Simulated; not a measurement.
# GeNO (doublet): inputs that go wrong at a displaced geometry (v1)

2 inputs are run for GeNO (doublet) as typed; the log has to tell whether the result can be used and what must change.

Program: an electronic-structure code, Gaussian basis. Level of theory: the settings change from run to run. These are calculated values, not measurements.

19 further runs of the same task are left out: 6 that didn't finish, 13 set aside as unsound or not needed. Runs told in other sessions of the task aren't counted.

**1. What is computed**

The geometry is a PBE0/def2-TZVP stationary point (not a proven minimum) with its atoms shifted at random (size 0.040 Å). No spin-orbit coupling is included. The filled d shell of Ge may be among the frozen orbitals whatever the setting's name suggests.

3 atoms, charge 0, spin multiplicity 2.

Atoms are counted from 1 here; the program's logs count them from 0.

Bond lengths: Ge1–N2 1.749 Å, N2–O3 1.234 Å. Angles: Ge1–N2–O3 176.0°.

**2. Input 1**

in.yaml reads:

```yaml
crystal:
  periodic: [false, false, false]
  atoms:
    - {symbol: Ge, position_ang: [-0.015433, -0.009008, 1.576240]}
    - {symbol: N, position_ang: [-0.016266, -0.025151, -0.172213]}
    - {symbol: O, position_ang: [0.031698, 0.034159, -1.404027]}
basis:
  gaussian: {orbitals: cc-pVDZ}
magnetization: {spin_polarized: false, initial_magnetization: 1}
hamiltonian: {xc: pbe0}
correlation: {active_space: {window: {electrons: 3, orbitals: 3}}}
```

Run with:

```
$ dft run in.yaml --threads 1 --pin off --events-out ev --progress --plain --max-ram 2393MiB
```

The log of the run:

```text
Error: invalid value for `correlation.active_space`: it starts from restricted Hartree–Fock orbitals; set hamiltonian.xc: hf without magnetization.spin_polarized
```

It took 0.03 s on 1 thread of Intel Xeon Platinum 8259CL at 2.50GHz, shared host.

Diagnosis: The run was refused. An active space is asked on a functional's orbitals. Fix: start from Hartree-Fock.

**3. Input 2**

in.yaml reads:

```yaml
crystal:
  periodic: [false, false, false]
  atoms:
    - {symbol: Ge, position_ang: [-0.015433, -0.009008, 1.576240]}
    - {symbol: N, position_ang: [-0.016266, -0.025151, -0.172213]}
    - {symbol: O, position_ang: [0.031698, 0.034159, -1.404027]}
basis:
  gaussian: {orbitals: def2-SVP}
magnetization: {spin_polarized: false, initial_magnetization: 1}
correlation: {method: mp2, frozen_orbitals: {Ge: 9}}
accuracy: high
```

Launched as before.

The log of the run:

```text
Functional definition: HF
  name "HF"
  cite "Fock, Z. Phys. 61, 126 (1930) doi:10.1007/BF01340294"
  parent pbe
  exchange = exact_x
  correlation = 0
Error: "frozen_orbitals" has no count for N
```

Wall time 0.06 s (1 thread of Intel Xeon Platinum 8259CL at 2.50GHz, shared host).

What is wrong: The run was refused. The frozen-orbital counts are incomplete or too large. Fix: leave frozen_orbitals out, or give each element a count that its core has.

**4. Summary**

| input | level | ended | cause | time |
| --- | --- | --- | --- | --- |
| 1 | CASSCF(3,3)/cc-pVDZ | refused | an active space is asked on a functional's orbitals | 0.03 s |
| 2 | MP2 on ROHF/def2-SVP | refused | the frozen-orbital counts are incomplete or too large | 0.06 s |

2 refused.
